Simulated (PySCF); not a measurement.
# C2H6BOS− (SMILES O=S1C[BH2-]C1): PBE0/STO-3G

What is the vertical singlet–triplet gap of C2H6BOS− at PBE0/STO-3G? 

The calculation is run with PySCF 2.14.0.

**1. The structure to begin with**

C2H6BOS−: 11 atoms, total charge -1, spin state singlet. SMILES: `O=S1C[BH2-]C1`. The coordinates come from a GFN2-xTB relaxation.

Bond lengths: O1–S2 1.503 Å, S2–C3 1.827 Å, C3–B4 1.655 Å, S2–C5 1.827 Å, B4–C5 1.655 Å, C3–H6 1.094 Å, C3–H7 1.090 Å, B4–H8 1.210 Å, B4–H9 1.211 Å, C5–H10 1.094 Å, C5–H11 1.090 Å. Some angles: O1–S2–C3 110.8°, O1–S2–C5 110.8°, C3–S2–C5 80.8°, S2–C3–B4 89.7°, C3–B4–C5 91.3°, S2–C5–B4 89.7°, S2–C3–H6 111.3°, S2–C3–H7 107.5°, B4–C3–H6 122.1°, B4–C3–H7 115.3°.

**2. A single-point energy at PBE0/STO-3G**

Input file calc.py:

```python
from pyscf import gto, dft

mol = gto.M(
    atom='''
O     -0.947603     4.479048    -1.398586
S      0.859788     2.300571    -1.173255
C      0.660743     0.860997     1.959419
B      0.356516    -1.954015     0.629695
C     -0.683949    -0.668377    -2.024955
H      2.299419     1.356540     3.117198
H     -1.035041     1.592926     2.871892
H      2.388444    -2.960917     0.330343
H     -1.122063    -3.359385     1.668571
H     -0.063495    -1.330613    -3.882575
H     -2.712759    -0.316756    -2.097747
''',
    verbose=3,
    basis='sto-3g',
    unit='bohr',
    max_memory=1860,
    charge=-1,
)

myscf = dft.RKS(mol, xc='pbe0')
myscf.grids.level = 4
myscf.conv_tol = 1e-10
myscf.kernel()
if not myscf.converged:
    myscf = myscf.newton().run(myscf.mo_coeff, myscf.mo_occ)

etot = myscf.e_tot
print('E(%s) = %.9f' % ('PBE0', etot))
```

Command:

```
$ OMP_NUM_THREADS=1 python calc.py
```

What it wrote:

```text
converged SCF energy = -570.869887119965
E(PBE0) = -570.869887120
```

Wall time 3.3 s (1 thread of AMD EPYC 9R45 (Zen 5), shared host); peak memory 0.27 GiB.

**3. The triplet**

Input file mol.xyz:

```xyz
11
C2H6BOS
O     -0.501450     2.370210    -0.740100
S      0.454980     1.217410    -0.620860
C      0.349650     0.455620     1.036880
B      0.188660    -1.034020     0.333220
C     -0.361930    -0.353690    -1.071560
H      1.216800     0.717850     1.649550
H     -0.547720     0.842940     1.519740
H      1.263910    -1.566850     0.174810
H     -0.593770    -1.777710     0.882970
H     -0.033600    -0.704130    -2.054570
H     -1.435530    -0.167620    -1.110080
```

Input file job.py:

```python
from pyscf import gto, dft

molecule = gto.Mole()
molecule.atom = 'mol.xyz'
molecule.spin = 2
molecule.basis = 'sto-3g'
molecule.verbose = 4
molecule.charge = -1
molecule.max_memory = 1860
molecule.build()

mf = dft.UKS(molecule, xc='pbe0')
mf.conv_tol = 1e-10
mf.grids.level = 4
mf.kernel()
if not mf.converged:
    mf = mf.newton().run(mf.mo_coeff, mf.mo_occ)

energy = mf.e_tot
print('E(%s) = %.9f' % ('PBE0', energy))
```

Command:

```
$ OMP_NUM_THREADS=1 python job.py
```

What it wrote:

```text
PySCF version 2.14.0

[INPUT] num. atoms = 11
[INPUT] num. electrons = 48
[INPUT] charge = -1
[INPUT] spin (= nelec alpha-beta = 2S) = 2
[INPUT] symmetry False subgroup None
[INPUT] Mole.unit = angstrom
[INPUT] Symbol           X                Y                Z      unit          X                Y                Z       unit  Magmom
[INPUT]  1 O     -0.501450000000   2.370210000000  -0.740100000000 AA   -0.947603165163   4.479047757705  -1.398586304791 Bohr   0.0
[INPUT]  2 S      0.454980000000   1.217410000000  -0.620860000000 AA    0.859787592155   2.300571481307  -1.173255361697 Bohr   0.0
[INPUT]  3 C      0.349650000000   0.455620000000   1.036880000000 AA    0.660742739454   0.860997016874   1.959419224039 Bohr   0.0
[INPUT]  4 B      0.188660000000  -1.034020000000   0.333220000000 AA    0.356515730660  -1.954014607323   0.629694539228 Bohr   0.0
[INPUT]  5 C     -0.361930000000  -0.353690000000  -1.071560000000 AA   -0.683948576264  -0.668377232997  -2.024954926039 Bohr   0.0
[INPUT]  6 H      1.216800000000   0.717850000000   1.649550000000 AA    2.299418748371   1.356539898519   3.117197728776 Bohr   0.0
[INPUT]  7 H     -0.547720000000   0.842940000000   1.519740000000 AA   -1.035040792947   1.592925739441   2.871892380547 Bohr   0.0
[INPUT]  8 H      1.263910000000  -1.566850000000   0.174810000000 AA    2.388443746099  -2.960917378275   0.330343023835 Bohr   0.0
[INPUT]  9 H     -0.593770000000  -1.777710000000   0.882970000000 AA   -1.122062680983  -3.359385028901   1.668571476207 Bohr   0.0
[INPUT] 10 H     -0.033600000000  -0.704130000000  -2.054570000000 AA   -0.063494797785  -1.330612856090  -3.882574603748 Bohr   0.0
[INPUT] 11 H     -1.435530000000  -0.167620000000  -1.110080000000 AA   -2.712758543597  -0.316755893000  -2.097747176357 Bohr   0.0

nuclear repulsion = 228.905484200446
number of shells = 23
number of NR pGTOs = 105
number of NR cGTOs = 35
basis = sto-3g
ecp = {}

******** <class 'pyscf.dft.uks.UKS'> ********
method = UKS
initial guess = minao
damping factor = 0
level_shift factor = 0
DIIS = <class 'pyscf.scf.diis.CDIIS'>
diis_start_cycle = 1
diis_space = 8
diis_damp = 0
SCF conv_tol = 1e-10
SCF conv_tol_grad = None
SCF max_cycles = 50
direct_scf = True
direct_scf_tol = 1e-13
number electrons alpha = 25  beta = 23
XC library pyscf.dft.libxc version 7.0.0
    S. Lehtola, C. Steigemann, M. J.T. Oliveira, and M. A.L. Marques.,  SoftwareX 7, 1–5 (2018)
XC functionals = pbe0
radial grids:
    Treutler-Ahlrichs [JCP 102, 346 (1995); DOI:10.1063/1.469408] (M4) radial grids

becke partition: Becke, JCP 88, 2547 (1988); DOI:10.1063/1.454033
pruning grids: <function nwchem_prune>
grids dens level: 4
symmetrized grids: False
atomic radii adjust function: <function treutler_atomic_radii_adjust>
small_rho_cutoff = 0
Set gradient conv threshold to 1e-05
tot grids = 236520
init E= -571.453181999277
[... the frontier-level lines of each cycle are left out ...]


cycle= 1 E= -570.511475885534  delta_E= 0.942  |g|= 0.414  |ddm|= 3.35


cycle= 2 E= -570.381040779831  delta_E= 0.13  |g|= 0.642  |ddm|= 1.61


cycle= 3 E= -570.669735601683  delta_E= -0.289  |g|= 0.104  |ddm|= 1.03


cycle= 4 E= -570.676179822365  delta_E= -0.00644  |g|= 0.062  |ddm|= 0.227


cycle= 5 E= -570.679093577934  delta_E= -0.00291  |g|= 0.0139  |ddm|= 0.0977


cycle= 6 E= -570.679278278229  delta_E= -0.000185  |g|= 0.00391  |ddm|= 0.0324


cycle= 7 E= -570.679293320469  delta_E= -1.5e-05  |g|= 0.000477  |ddm|= 0.0106


cycle= 8 E= -570.679293555978  delta_E= -2.36e-07  |g|= 0.000199  |ddm|= 0.00118


cycle= 9 E= -570.679293601489  delta_E= -4.55e-08  |g|= 4.13e-05  |ddm|= 0.000599


cycle= 10 E= -570.679293602794  delta_E= -1.3e-09  |g|= 4e-05  |ddm|= 0.000223


cycle= 11 E= -570.679293604065  delta_E= -1.27e-09  |g|= 6.94e-06  |ddm|= 0.0001


cycle= 12 E= -570.679293604311  delta_E= -2.46e-10  |g|= 4.35e-06  |ddm|= 5.45e-05


cycle= 13 E= -570.679293604536  delta_E= -2.24e-10  |g|= 3.67e-06  |ddm|= 5.67e-05


cycle= 14 E= -570.679293604916  delta_E= -3.81e-10  |g|= 2.7e-06  |ddm|= 0.00012


cycle= 15 E= -570.679293605241  delta_E= -3.25e-10  |g|= 1.23e-06  |ddm|= 0.000181


cycle= 16 E= -570.679293605299  delta_E= -5.76e-11  |g|= 6.06e-07  |ddm|= 8.37e-05


Extra cycle  E= -570.679293605298  delta_E= 1.02e-12  |g|= 5.04e-07  |ddm|= 2.95e-06
converged SCF energy = -570.679293605298  <S^2> = 2.0072674  2S+1 = 3.004841
E(PBE0) = -570.679293605
```

Wall time 6.9 s (1 thread of AMD EPYC 9R45 (Zen 5), shared host); peak memory 0.28 GiB.

**4. Outcome**

At PBE0/STO-3G:

| quantity | value |
| --- | --- |
| singlet: total energy | -570.86989 Eh |
| singlet: HOMO energy | 4.33 eV |
| singlet: LUMO energy | 11.73 eV |
| singlet: HOMO–LUMO gap (to an unbound level, set by the basis) | 7.41 eV |
| triplet: total energy | -570.67929 Eh |
| triplet: HOMO energy (highest over α and β) | 9.37 eV |
| triplet: ⟨S²⟩ | 2.007 |
| vertical energy of the triplet above the singlet | 5.186 eV |

**Reading.** At this shape the triplet lies 5.19 eV (120 kcal/mol) above the singlet. For an anion a state so high probably lies above electron detachment. In a minimal basis such a difference can be off by several eV, whatever the method. Mulliken charges (singlet) run from -0.54 on O1 to +0.51 on S2. The HOMO (singlet) lies at positive energy, 4.33 eV; only total energies tell whether the electron is bound. Mulliken charges (triplet) run from -0.34 on C3 to +0.43 on S2. The HOMO (triplet) lies at positive energy, 9.37 eV; only total energies tell whether the electron is bound.
